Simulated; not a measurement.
# Monolayer TaS2: what a tunnelling microscope would see

The task: relax monolayer TaS2 and compute the vacuum tail of its states by energy, as an STM tip samples it.

Program: an electronic-structure code. Level of theory: DFT PBE+D3(BJ), scalar-relativistic, plane waves, PAW. These are calculated values, not measurements.

## Step 1: The starting structure

The structure is hexagonal, space group P-6m2 (No. 187). The conventional cell has a = 3.338 Å, b = 3.338 Å, c = 20.101 Å, α = 90.00°, β = 90.00°, γ = 120.00°. Around S (site symmetry 3m) lie 3 Ta at 2.47 Å. Around Ta (site symmetry -6m2) lie 6 S at 2.47 Å.

As a file:

```
S Ta
1.0
     3.33763    0.00000    0.00000
    -1.66881    2.89047    0.00000
     0.00000    0.00000   20.10141
S Ta
2 1
Cartesian
  0.0000 0.0000 8.5000
  0.0000 0.0000 11.6014
  1.6688 0.9635 10.0499
```

Free-standing sheet.

## Step 2: Relaxing the sheet and its cell in the plane

input.yaml reads:

```yaml
crystal:
  lattice:
    - [3.33762603, 0.0, 0.0]
    - [-1.66881302, 2.89046893, 0.0]
    - [0.0, 0.0, 20.101412641]
  atoms:
    - { symbol: S, position: [0.0, 0.0, 0.4228558536] }
    - { symbol: Ta, position: [0.66666667, 0.33333333, 0.4999592173] }
    - { symbol: S, position: [0.0, 0.0, 0.5771441464] }
basis:
  ecutwfc: 420.0
  fft_grid_basis: typed
kpoints:
  mp_grid: { grid: [12, 12, 1] }
hamiltonian:
  xc: pbe
  dispersion: d3bj
  pseudopotentials: { kind: paw }
scf:
  occupations: { method: gaussian, width: 0.05 }
output:
  forces: true
  eigenvalues: true
  stress: true
efield:
  axis: 3
  dipole_correction: true
  ramp_width: 0.04
relax:
  adjacent_minimum: "off"
  f_tol: 0.02
  max_steps: 60
  cell: { fix: [c, alpha, beta], stress_tol: 0.05 }
```

On the command line:

```bash
$ dft run input.yaml --threads 1 --pin off --max-ram 2211MiB --backend cpu --events-out ev --progress --plain --runs-dir out
```

Output, shortened:

```text
Warning: RAYON_NUM_THREADS=1 ignored (pool sized by the plan → 1); use --threads N
[...]
Pseudopotentials: kind: paw
Pseudopotential: S, paw, valence charge 6, recommended cutoff 420 eV (normal), S.paw
Pseudopotential: Ta, paw, valence charge 13, recommended cutoff 420 eV (normal), Ta.paw
Functional definition: PBE
[...]
Crystal: 3 atoms, lattice volume = 193.924 Å³
Basis set: ecut = 420 eV, 3847 PW (Γ), exchange–correlation on 48×48×270 points (8 copies of the dense FFT grid, shifted against one another)
Bands: 17, of which v1, the nominal top of the filled ones, is band 13 counted from 1 (12 counted from 0)
Symmetry: 6 space group operations
Space group: P3m1 (ITA 156), of the structure as read, at distance tolerance 5.8e-5 Å
k-points: 19 of 144 (time reversal used)
[...]
SCF iter   1: F=—  HF=-11740.403913 eV  |F-HF|=—  |Δ(HF+E_count)|=         —  Δρ=1.99e-3  dr2=8.18e-3  ethr=1.77e-3  p=-0.000 e·Å  D=-1.48e-4 V/Å  ΔV_dip=0.00 eV  dr2_dipole=1.44e-7  V_vac-E_F(+/−)=5.70/5.69 eV  ⟨swp⟩=9.2  Hψ=2240  notcnv=0
[...]
relax step   1: F+E_penalty+E_count = -11740.40986777 eV  Δ(F+E_penalty+E_count) = +0.000e0 eV  max|allowed force component| = 1.614e-1 eV/Å  Δτ_max = 0.0000 Å  P = -0.201 GPa  Ω = 193.924 Å³  fix = [c, alpha, beta]  reactions: c +0.384 GPa  (7 SCF iters, dr2 threshold 1.00e-7 eV, accepted)
[...]
Dipole field:    D = -0.000032 V/Å  (p = -0.000034 e·Å, saw-weighted, corrected)
Work function:   Φ+ = 5.9119 eV   Φ− = 5.9112 eV
Levels:          The Fermi level and band energies are counted from a zero that moves with the ramp; work functions are not
[...]
--- Forces (eV/Å), atoms counted from 1 ---
  atom   1  S      0.00000000    -0.00000000    -0.00172637
  atom   2  Ta    -0.00000000     0.00000000     0.00320038
  atom   3  S     -0.00000000    -0.00000000    -0.00147382
[...]
--- Stress (GPa, compression-positive) ---
       -0.033361       0.000000      -0.000000
        0.000000      -0.033361       0.000000
       -0.000000       0.000000      -0.004538
  P = ⅓ Tr σ = -0.0238 GPa (-0.238 kbar)
--- Band table (eV; the first three rows and the last of 19) ---
  k-point 0: bands = ["-69.1332", "-35.6584", "-35.5317", "-35.5317", "-15.2574", "-13.6988", "-6.8077", "-3.5891", "-3.5891", "-2.7841", "-2.4501", "-2.4501", "-0.2095", "2.1163", "2.1163", "2.1885", "2.1885"]
[...]
--- Relaxed structure (3 steps of the walk, 2 accepted, 1 SCFs on fresh bases) ---
  F+E_penalty+E_count = -11740.41733343 eV   max|allowed force component| = 3.200e-3 eV/Å   (the final SCF, on the basis selected at the relaxed cell)
  cell:  # Å, volume = 190.9752 Å³
    - [3.3121492421546668, 2.864716149906959e-9, 4.211255270071861e-129]
    - [-1.6560746235582504, 2.8684053833989593, -7.846109923417256e-129]
    - [2.536299132354126e-128, -3.9921481933198194e-128, 20.101412641]
  atoms:
    - { symbol: S, position: [-8.635067971604497e-17, 6.167905696957429e-17, 0.422011999182587] }
    - { symbol: Ta, position: [0.6666666666666666, 0.33333333333333337, 0.49998188731817433] }
    - { symbol: S, position: [-8.635067971604497e-17, 6.167905696957429e-17, 0.5779653307992388] }
```

Run time: 47 s. Hardware: 1 thread of Arm Neoverse N1, shared host; peak memory 0.39 GiB.

The steps of the relaxation:

| step | energy from step 1 (eV/cell) | largest force component (eV/Å) |
| --- | --- | --- |
| 1 | 0.0000 | 0.1614 |
| 2 | 0.0067 | 0.3538 |
| 3 | -0.0076 | 0.0032 |
| 4 | -0.0075 | 0.0032 |

Step 1 is the start. Step 4 repeats the geometry before it on a plane-wave basis chosen anew for that cell, so its energy need not be comparable with the rows above. Step 2 was tried and not accepted.

|  | before | after | change |
| --- | --- | --- | --- |
| a (Å) | 3.338 | 3.312 | -0.8 % |
| b (Å) | 3.338 | 3.312 | -0.8 % |
| γ (°) | 120.00 | 120.00 | -0.0 % |
| thickness between outer atoms (Å) | 3.101 | 3.135 | +1.1 % |

A dipole layer in the vacuum cancels the field that periodic copies would set up if the slab's two faces differ.

Read from this run: work function 5.91 eV.

## Step 3: The cell for the images

Clean surface before relaxation. Layers, bottom to top:

| plane | atoms per cell | height over the lowest (Å) |
| --- | --- | --- |
| 1 | S | 0.00 |
| 2 | Ta | 1.57 |
| 3 | S | 3.13 |

## Step 4: Relaxing the atoms

input.yaml reads:

```yaml
crystal:
  lattice:
    - [3.3121492422, 2.9e-09, 0.0]
    - [-1.6560746236, 2.8684053834, 0.0]
    - [0.0, 0.0, 20.1348822716]
  atoms:
    - { symbol: S, position: [0.0, 0.0, 0.4221529525] }
    - { symbol: Ta, position: [0.6666666667, 0.3333333333, 0.4999932336] }
    - { symbol: S, position: [0.0, 0.0, 0.5778470475] }
basis:
  ecutwfc: 420.0
  fft_grid_basis: typed
kpoints:
  mp_grid: { grid: [9, 9, 1] }
hamiltonian:
  xc: pbe
  dispersion: d3bj
  pseudopotentials: { kind: paw }
scf:
  occupations: { method: gaussian, width: 0.05 }
output:
  forces: true
  eigenvalues: true
efield:
  axis: 3
  dipole_correction: true
  ramp_width: 0.04
relax:
  adjacent_minimum: "off"
  f_tol: 0.04
  max_steps: 40
```

On the command line:

```bash
$ dft run input.yaml --threads 1 --pin off --max-ram 2211MiB --backend cpu --events-out ev --progress --plain --runs-dir out
```

Output:

```text
Warning: RAYON_NUM_THREADS=1 ignored (pool sized by the plan → 1); use --threads N
Engine: dft, aarch64-unknown-linux-gnu
[... 4 set-up lines as earlier in the session ...]
  parameter kappa = 0.804
  parameter beta = 0.06672455060314922
  exchange = pbe_x(kappa = kappa, mu = beta*pi^2/3)
  correlation = pbe_c(beta = beta)
Crystal: 3 atoms, lattice volume = 191.293 Å³
Basis set: ecut = 420 eV, 3799 PW (Γ), exchange–correlation on 48×48×270 points (8 copies of the dense FFT grid, shifted against one another)
Bands: 17, of which v1, the nominal top of the filled ones, is band 13 counted from 1 (12 counted from 0)
[... 2 set-up lines as earlier in the session ...]
k-points: 12 of 81 (time reversal used)
Non-local potential: S, projectors of the file, l = 0: 2, l = 1: 2, l = 2: 2
Non-local potential: Ta, projectors of the file, l = 0: 3, l = 1: 2, l = 2: 2, l = 3: 1
PAW form: soft (Blöchl's): semilocal exchange-correlation on the pseudo side does not see the compensation charge
PAW one-centre angular grid: S, 110 points (default); XC on 64 Gauss nodes
PAW one-centre angular grid: Ta, 590 points (default); XC on 64 Gauss nodes
Initial density: superposition of atomic densities (neutral atoms: chi_scale 0, normalization atom), corrected by the library's trained network
Initial wavefunctions: pseudopotential atomic-orbital guess
Functional: x = pbe(κ = 0.804, μ = 0.2195149727645171), c = pbe(β = 0.06672455060314922)
SCF iter   1: F=—  HF=-11740.412157 eV  |F-HF|=—  |Δ(HF+E_count)|=         —  Δρ=1.94e-3  dr2=7.06e-3  ethr=1.77e-3  p=-0.000 e·Å  D=-2.21e-5 V/Å  ΔV_dip=0.00 eV  dr2_dipole=1.08e-7  V_vac-E_F(+/−)=5.71/5.71 eV  ⟨swp⟩=8.9  Hψ=1395  notcnv=0
efield: sawtooth ramp at fractional position 0.9800 (placed from the atoms, in the widest stretch of the axis that holds none; the zero of the levels goes with the place), width 0.0400; the density the first Hamiltonian is built on has a dipole p = -0.000 e·Å; the dipole correction subtracts the counter field D = -2.21e-5 V/Å, which shifts the + side's vacuum level by +0.00 eV against the − side's; the planar-averaged density in the ramp window peaks in size at 2.5e-5 e/Å³
preconditioner: auto → LDOS  [insulator: Δε(μ)=0.060 eV  Ē_g=8.742 eV  σ=0.050 eV  W_gap=0.57  n_scr=12 (ndim 8)  ℏωp=11.1 eV  f_vac=0.664  D(μ)=2.74/eV (n_scr^D=10)  ε∞_Penn≈2.6  β→1.0]
SCF iter   2: F=—  HF=-11740.418568 eV  |F-HF|=—  |Δ(HF+E_count)|=   6.41e-3  Δρ=5.72e-4  dr2=1.37e-3  ethr=2.82e-5  p=-0.000 e·Å  D=-6.90e-5 V/Å  ΔV_dip=0.00 eV  dr2_dipole=6.58e-8  V_vac-E_F(+/−)=5.97/5.97 eV  ⟨swp⟩=2.6  Hψ=522  notcnv=0  defer=5
SCF iter   3: F=—  HF=-11740.418440 eV  |F-HF|=—  |Δ(HF+E_count)|=   1.28e-4  Δρ=2.68e-4  dr2=2.85e-4  ethr=5.46e-6  p=-0.000 e·Å  D=-2.86e-5 V/Å  ΔV_dip=0.00 eV  dr2_dipole=1.47e-10  V_vac-E_F(+/−)=5.92/5.92 eV  ⟨swp⟩=2.1  Hψ=292  notcnv=0  defer=5
iter 4 did not close the SCF: its close was put off for the readings that it lacked (scf_convergence_deferred on its scf_iter line)
SCF iter   4: F=-11740.418409 eV  HF=-11740.418423 eV  |F-HF|=1.47e-5  |Δ(HF+E_count)|=   1.71e-5  Δρ=8.76e-5  dr2=3.61e-5  ethr=1.14e-6  p=-0.000 e·Å  D=-3.01e-5 V/Å  ΔV_dip=0.00 eV  dr2_dipole=4.96e-12  V_vac-E_F(+/−)=5.93/5.93 eV  ⟨swp⟩=2.0  Hψ=268  notcnv=0  defer=5
iter 5 did not close the SCF: its close was put off for the readings that it lacked (scf_convergence_deferred on its scf_iter line)
SCF iter   5: F=-11740.418430 eV  HF=-11740.418431 eV  |F-HF|=1.20e-6  |Δ(HF+E_count)|=   8.21e-6  Δρ=3.04e-5  dr2=4.43e-6  ethr=1.44e-7  p=-0.000 e·Å  D=-3.05e-5 V/Å  ΔV_dip=0.00 eV  dr2_dipole=2.56e-11  V_vac-E_F(+/−)=5.93/5.93 eV  ⟨swp⟩=2.2  Hψ=266  notcnv=0  defer=5
SCF iter   6: F=-11740.418433 eV  HF=-11740.418433 eV  |F-HF|=8.29e-8  |Δ(HF+E_count)|=   1.35e-6  Δρ=7.22e-6  dr2=2.34e-7  ethr=1.77e-8  p=-0.000 e·Å  D=-3.26e-5 V/Å  ΔV_dip=0.00 eV  dr2_dipole=2.04e-12  V_vac-E_F(+/−)=5.94/5.94 eV  ⟨swp⟩=6.1  Hψ=1023  notcnv=0
SCF 1 converged in 6 iterations: F = -11740.418433 eV  dr2 = 2.34e-7
relax step   1: F+E_penalty+E_count = -11740.41843291 eV  Δ(F+E_penalty+E_count) = +0.000e0 eV  max|allowed force component| = 2.225e-2 eV/Å  Δτ_max = 0.0000 Å  (6 SCF iters, dr2 threshold 4.00e-5 eV, accepted)
Initial density: handed on by an earlier stage of this run
Initial wavefunctions: those handed on with the density
iter 1 solved again at ethr=9.07e-10 eV; its pass at ethr=3.10e-3 eV (dr2=2.27e-7 eV) is discarded
SCF iter   1: F=—  HF=-11740.418433 eV  |F-HF|=—  |Δ(HF+E_count)|=         —  Δρ=7.12e-6  dr2=2.26e-7  ethr=9.07e-10  p=-0.000 e·Å  D=-3.26e-5 V/Å  ΔV_dip=0.00 eV  dr2_dipole=1.85e-12  V_vac-E_F(+/−)=5.94/5.94 eV  ⟨swp⟩=1.0  Hψ=696  notcnv=0
efield: sawtooth ramp at fractional position 0.9800 (handed on by an earlier solve), width 0.0400; the density the first Hamiltonian is built on has a dipole p = -0.000 e·Å; the dipole correction subtracts the counter field D = -3.26e-5 V/Å, which shifts the + side's vacuum level by +0.00 eV against the − side's; the planar-averaged density in the ramp window peaks in size at 2.8e-6 e/Å³
preconditioner: auto → LDOS  [insulator: Δε(μ)=0.065 eV  Ē_g=8.731 eV  σ=0.050 eV  W_gap=0.60  n_scr=12 (ndim 8)  ℏωp=11.1 eV  f_vac=0.666  D(μ)=2.61/eV (n_scr^D=10)  ε∞_Penn≈2.6  β→1.0]
SCF iter   2: F=-11740.418433 eV  HF=-11740.418433 eV  |F-HF|=6.99e-8  |Δ(HF+E_count)|=   6.95e-8  Δρ=3.55e-6  dr2=2.36e-8  ethr=4.00e-10  p=-0.000 e·Å  D=-3.15e-5 V/Å  ΔV_dip=0.00 eV  dr2_dipole=6.94e-12  V_vac-E_F(+/−)=5.94/5.94 eV  ⟨swp⟩=3.9  Hψ=820  notcnv=0
SCF 2 converged in 2 iterations: F = -11740.418433 eV  dr2 = 2.36e-8
relax step   2: F+E_penalty+E_count = -11740.41843305 eV  Δ(F+E_penalty+E_count) = -1.415e-7 eV  max|allowed force component| = 2.237e-2 eV/Å  Δτ_max = 0.0000 Å  (2 SCF iters, accepted)
SCF converged after 2 iterations
Free energy (F): -11740.418433 eV
Harris-Foulkes:  -11740.418433 eV  (|F-HF|=6.99e-8)
Internal energy: -11740.415171 eV  (E = F + TS)
E sigma→0 (E₀):  -11740.416802 eV
Entropy (-TS):   -0.003262 eV (-1.087 meV/atom)
Fermi energy:    -1.229563 eV
Dipole field:    D = -0.000035 V/Å  (p = -0.000037 e·Å, saw-weighted, corrected)
Work function:   Φ+ = 5.9363 eV   Φ− = 5.9356 eV
Levels:          The Fermi level and band energies are counted from a zero that moves with the ramp; work functions are not
--- Per-component energies (eV) ---
  E_band       = -460.038761
  E_kinetic    = 580.360519
  E_local      = -13482.456206  (includes V_loc(G=0)·N_el)
  E_nonlocal   = 71.192171
  E_hartree    = 6436.763090
  E_xc         = -413.202553
  E_vxc        = -379.575415  (∫ρ·V_xc dr)
  E_paw        = -9597.276141  (= ΣΔE_a)
  E_vpaw       = -123.084486  (= ΣTr[D̂ρ^β])
  E_aug_tail   = 0.000155  (compensation charges beyond the density's cutoff)
  E_efield     = 0.000000  (sawtooth field / dipole correction)
  E_vefield    = -0.000000  (∫n·V_field dr)
  E_ewald      = 4665.069993
  E_disp       = -0.866200  (pairwise vdW)
  E_smearing   = -0.003262  (= −TS)
  E_closure    = -0.000000  (closes the sum)
  Σ components = -11740.418433   (vs F -11740.418433, Δ=0.00e0)
--- Forces (eV/Å), atoms counted from 1 ---
  atom   1  S     -0.00000000    -0.00000000     0.01919629
  atom   2  Ta    -0.00000000    -0.00000000     0.00317862
  atom   3  S     -0.00000000    -0.00000000    -0.02237121
  max |Σ_I F_I| component: 3.70e-6 eV/Å
--- Band table (eV; the first three rows and the last of 12) ---
  k-point 0: bands = ["-69.1217", "-35.6522", "-35.5192", "-35.5192", "-15.2594", "-13.7024", "-6.8093", "-3.5867", "-3.5867", "-2.7891", "-2.4503", "-2.4503", "-0.2099", "2.1173", "2.1173", "2.1898", "2.1898"]
  k-point 1: bands = ["-69.1200", "-35.6450", "-35.5576", "-35.5280", "-15.0847", "-13.6489", "-6.5963", "-4.0985", "-3.4309", "-3.3549", "-2.7234", "-2.2569", "-0.3851", "1.9168", "2.0586", "2.0854", "2.4774"]
  k-point 2: bands = ["-69.1156", "-35.6534", "-35.6266", "-35.5501", "-14.6145", "-13.5056", "-6.0958", "-5.0688", "-4.2093", "-3.2788", "-3.0457", "-2.4028", "-1.0054", "1.8389", "1.9635", "2.3542", "3.2069"]
  k-point 11: bands = ["-69.1049", "-35.7602", "-35.7229", "-35.5822", "-13.2451", "-13.0637", "-6.1872", "-5.8905", "-5.1117", "-4.6609", "-3.9377", "-2.9965", "-0.4874", "1.2659", "3.0456", "3.5973", "4.7769"]
--- Relaxed structure (2 steps of the walk, 2 accepted, 0 SCFs on fresh bases) ---
  F+E_penalty+E_count = -11740.41843305 eV   max|allowed force component| = 2.237e-2 eV/Å
  atoms:
    - { symbol: S, position: [-2.467162277070449e-17, 5.739718509874451e-42, 0.4221529525] }
    - { symbol: Ta, position: [0.6666666666666665, 0.33333333333333326, 0.4999932335999999] }
    - { symbol: S, position: [-2.467162277070449e-17, 5.739718509874451e-42, 0.5778470475] }
```

Run time: 12 s. Hardware: 1 thread of Arm Neoverse N1, shared host; peak memory 0.36 GiB.

Step by step:

```
step  E - E(step 1) (eV/cell)  largest force component (eV/Å)
   1                   0.0000                          0.0222
   2                   0.0000                          0.0224
```

Step 1 is the start.

This gives work function 5.94 eV.

[end of part 1 of 2]
